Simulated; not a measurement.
# Ni5Pt: one candidate of a structure search, part 2 of 2

Aim: relax a trial structure of Ni5Pt and see where it ends.

DFT PBE, scalar-relativistic, plane waves, PAW.

### 4 Full relaxation

The end of the coarse run is made exact in the group found at a tolerance of 0.06 Å and reduced to its primitive cell.

input.yaml reads:

```yaml
crystal:
  lattice:
    - [2.5973880146, 0.0, 0.0]
    - [-1.2986940073, 2.2494040041, 0.0]
    - [0.0, 0.0, 12.3447653821]
  atoms:
    - { symbol: Ni, position: [0.3333333333, 0.6666666667, 0.0], spin: 0.84 }
    - { symbol: Ni, position: [0.3333333333, 0.6666666667, 0.3190200271], spin: 0.84 }
    - { symbol: Ni, position: [0.3333333333, 0.6666666667, 0.6809799729], spin: 0.84 }
    - { symbol: Ni, position: [0.6666666667, 0.3333333333, 0.1598427877], spin: 0.84 }
    - { symbol: Ni, position: [0.6666666667, 0.3333333333, 0.8401572123], spin: 0.84 }
    - { symbol: Pt, position: [0.6666666667, 0.3333333333, 0.5], spin: 0.18 }
basis:
  ecutwfc: 420
kpoints:
  mp_grid: { grid: [18, 18, 4] }
hamiltonian:
  xc: pbe
scf:
  occupations: { method: gaussian, width: 0.1 }
output:
  forces: true
  stress: true
  eigenvalues: true
  populations: true
magnetization:
  spin_polarized: true
relax:
  adjacent_minimum: "off"
  f_tol: 0.01
  max_steps: 80
  cell: { stress_tol: 0.05 }
```

Started as:

```sh
> dft run input.yaml --threads 4 --pin off --max-ram 8192MiB --backend cpu --events-out ev --progress --plain --runs-dir out
```

Output (excerpt; [...] marks lines left out):

```text
Warning: RAYON_NUM_THREADS=4 ignored (pool sized by the plan → 4); use --threads N
[...]
Pseudopotentials: kind: paw
Pseudopotential: Ni, paw, valence charge 18, recommended cutoff 420 eV (normal), Ni.paw
Pseudopotential: Pt, paw, valence charge 18, recommended cutoff 420 eV (normal), Pt.paw
Functional definition: PBE
[...]
Crystal: 6 atoms, lattice volume = 72.125 Å³
Basis set: ecut = 420 eV, 1439 PW (Γ), exchange–correlation on 36×36×180 points (8 copies of the dense FFT grid, shifted against one another)
Bands: 68, of which v1, the nominal top of the filled ones, is band 54 counted from 1 (53 counted from 0)
Symmetry: 12 space group operations
Space group: P-6m2 (ITA 187), of the structure as read, at distance tolerance 4.2e-5 Å
Magnetic group: BNS 187.209 (UNI 1439), of the structure as read, at distance tolerance 4.2e-5 Å
k-points: 111 of 1296 (time reversal used)
[...]
  cell:  # Å, volume = 72.1362 Å³
    - [2.599611221712808, -1.2818690521684654e-33, 0.0]
    - [-1.299805610856404, 2.251329357966392, 0.0]
    - [0.0, 0.0, 12.325535919212017]
  atoms:
    - { symbol: Ni, position: [0.33333333333333326, 0.6666666666666665, 1.4637812585967346e-21] }
    - { symbol: Ni, position: [0.33333333333333326, 0.6666666666666665, 0.31897711377497223] }
    - { symbol: Ni, position: [0.33333333333333326, 0.6666666666666665, 0.6810228862250277] }
    - { symbol: Ni, position: [0.6666666666666666, 0.3333333333333332, 0.15978186287106963] }
    - { symbol: Ni, position: [0.6666666666666666, 0.3333333333333332, 0.8402181371289302] }
    - { symbol: Pt, position: [0.6666666666666666, 0.3333333333333332, 0.49999999999999994] }
--- Löwdin populations: 6 sites ---
  site symbol       q [e]    m [muB]
     0     Ni     17.7856     0.7336
     1     Ni     17.7311     0.7356
     2     Ni     17.7311     0.7356
     3     Ni     17.7703     0.7443
     4     Ni     17.7703     0.7443
     5     Pt     17.9749     0.1839
  spilling = 0.011450 (of n_electrons = 108.000000)
```

Run time: 3 min. Hardware: 4 threads of Arm Neoverse V2, shared host; peak memory 1 GiB.

Relaxation path:

```csv
step,energy from step 1 (eV/cell),largest force component (eV/Å),pressure (GPa),volume (Å³)
1,0.0000,0.0039,0.08,72.13
2,-0.0001,0.0027,-0.01,72.15
3,-0.0001,0.0010,0.03,72.14
4,-0.0002,0.0010,0.03,72.14
```

Step 1 is the start. Step 4 repeats the geometry before it on a plane-wave basis chosen anew for that cell, so its energy need not be comparable with the rows above.

|  | before | after | change |
| --- | --- | --- | --- |
| a (Å) | 2.597 | 2.600 | +0.1 % |
| b (Å) | 2.597 | 2.600 | +0.1 % |
| c (Å) | 12.345 | 12.326 | -0.2 % |
| volume (Å³/atom) | 12.02 | 12.02 | 0.0 % |
| shortest distance (Å) | 2.472 | 2.470 | -0.1 % |
| space group (0.01 Å) | P-6m2 | P-6m2 | same |

The run keeps the 12 symmetry operations of the start, so it could not have lowered the symmetry.

Site by site:

| atom | moment in the atom's sphere (μB) | Löwdin electrons |
| --- | --- | --- |
| Ni1 | 0.74 | 17.79 |
| Ni2 | 0.75 | 17.73 |
| Ni3 | 0.75 | 17.73 |
| Ni4 | 0.75 | 17.77 |
| Ni5 | 0.75 | 17.77 |
| Pt6 | 0.16 | 17.97 |

The Löwdin counts miss 1.24 of the 108 electrons, which the atomic orbitals do not span, so they are no charges.

### 5 Changing settings: xc_grid 1, mp_grid.shift [0.5, 0.5, 0.5], dr2_threshold 1.0e-09

input.yaml reads:

```yaml
crystal:
  lattice:
    - [2.5996112217, 0.0, 0.0]
    - [-1.2998056109, 2.251329358, 0.0]
    - [0.0, 0.0, 12.3255359192]
  atoms:
    - { symbol: Ni, position: [0.3333333333, 0.6666666667, 0.0], spin: 0.84 }
    - { symbol: Ni, position: [0.3333333333, 0.6666666667, 0.3189771138], spin: 0.84 }
    - { symbol: Ni, position: [0.3333333333, 0.6666666667, 0.6810228862], spin: 0.84 }
    - { symbol: Ni, position: [0.6666666667, 0.3333333333, 0.1597818629], spin: 0.84 }
    - { symbol: Ni, position: [0.6666666667, 0.3333333333, 0.8402181371], spin: 0.84 }
    - { symbol: Pt, position: [0.6666666667, 0.3333333333, 0.5], spin: 0.18 }
basis:
  ecutwfc: 420
  xc_grid: 1
kpoints:
  mp_grid: { grid: [18, 18, 4], shift: [0.5, 0.5, 0.5] }
hamiltonian:
  xc: pbe
scf:
  occupations: { method: gaussian, width: 0.1 }
  convergence: { dr2_threshold: 1.0e-09 }
output:
  forces: true
  eigenvalues: true
  stress: true
magnetization:
  spin_polarized: true
```

Started as:

```sh
> dft run input.yaml --threads 4 --pin off --max-ram 8192MiB --backend cpu --events-out ev --progress --plain --runs-dir out
```

Output (excerpt; [...] marks lines left out):

```text
Warning: crystal.symmetry: narrowed to the stabiliser of the k-point mesh — unitary ops 12 → 4; excluded 8 operations that carry a point of the 18×18×4 mesh (shift [0.5, 0.5, 0.5]) off the mesh (the run samples exactly the mesh kpoints.mp_grid names, as under crystal.symmetry.detect: [...]
Warning: output.stress: scf.convergence.dr2_threshold = 1e-9 eV is looser than the 6e-10 eV advised for a printed stress (1e-10 eV for each atom of the cell: 6). What an SCF threshold leaves in a stress goes as its square root, and in the free energy as the threshold itself, and one [...]
Warning: RAYON_NUM_THREADS=4 ignored (pool sized by the plan → 4); use --threads N
[...]
Pseudopotentials: kind: paw
Pseudopotential: Ni, paw, valence charge 18, recommended cutoff 420 eV (normal), Ni.paw
Pseudopotential: Pt, paw, valence charge 18, recommended cutoff 420 eV (normal), Pt.paw
Functional definition: PBE
[...]
Crystal: 6 atoms, lattice volume = 72.136 Å³
Basis set: ecut = 420 eV, 1439 PW (Γ)
Bands: 68, of which v1, the nominal top of the filled ones, is band 54 counted from 1 (53 counted from 0)
Symmetry: 4 space group operations
k-points: 180 of 1296 (time reversal used)
[...]
SCF converged after 22 iterations
Magnetization: 3.6664 μB (55.8332 up, 52.1668 down)
Absolute magnetization: 4.1459 μB (∫|ρ↑−ρ↓|, with the PAW one-centre terms)
Spin contamination: 0.0494 ħ² per cell (⟨S²⟩ above its minimum at these occupations)
Per-site moments (μB) at R_I (Å): [(0.7127523819931411, 1.0214006783570957), (0.7580648689660622, 1.0190301337992045), (0.7580648689660617, 1.0190301337992047), (0.7383571007646301, 1.0190301337992045), (0.7383571007646299, 1.0190301337992047), (0.17303199440605277, 1.0723396289618956)]
Free energy (F): -41721.262533 eV
[...]
E sigma→0 (E₀):  -41721.228822 eV
Entropy (-TS):   -0.067421 eV (-11.237 meV/atom)
Fermi energy:    18.524545 eV
[...]
--- Forces (eV/Å), atoms counted from 1 ---
  atom   1  Ni     0.00121244    -0.00070001     0.00000000
  atom   2  Ni     0.00057598    -0.00033254     0.01538860
  atom   3  Ni     0.00057598    -0.00033254    -0.01538860
  atom   4  Ni    -0.00045063     0.00026017     0.00337226
  atom   5  Ni    -0.00045063     0.00026017    -0.00337226
  atom   6  Pt    -0.00146231     0.00084427     0.00000000
[...]
--- Stress (GPa, compression-positive) ---
        0.061163      -0.006439       0.000000
       -0.006439       0.053728       0.000000
        0.000000       0.000000      -0.133026
  P = ⅓ Tr σ = -0.0060 GPa (-0.060 kbar)
--- Band table (eV; the first three rows and the last of 360) ---
[...]
```

It took 98 s on 4 threads of Arm Neoverse V2, shared host; peak memory 1.4 GiB.

| run | ending | energy change | pressure (GPa) | gap (eV) | abs. moment (μB) | force (eV/Å) | cycles | time |
| --- | --- | --- | --- | --- | --- | --- | --- | --- |
| step 4 | converged | 0 | 0.0 | 0.00 | 4.18 | 0.00 | - | 3 min |
| variant | converged | -1.0 meV/atom | 0.0 | 0.00 | 4.15 | 0.02 | 22 | 98 s |

Changing the numerical grids, k-point mesh and convergence setting moves the energy by -1.0 meV/atom.

### 6 What came out

What follows sums up all 2 parts. Changes of volume or cell count from the first structure of part 1.

| quantity | value |
| --- | --- |
| symmetry at the end (tolerance 0.05 Å) | space group P-6m2 (No. 187) |
| conventional cell | a = 2.600 Å, b = 2.600 Å, c = 12.326 Å, α = 90.00°, β = 90.00°, γ = 120.00° |
| volume | 12.02 Å³/atom |
| energy over the elements | +0.07 eV/atom |
| gap on the mesh | none (metal) |
| total moment | 3.71 μB/cell |

The space group P-6m2 (No. 187) is kept, and the volume per atom grows by 8.7 % from the first guess. The formation energy is positive, so the separate elements lie lower. No finished test with a distortion of lower symmetry is shown, so the end may be a saddle point. Spin-orbit coupling is left out for Pt. Other magnetic orders were not searched.
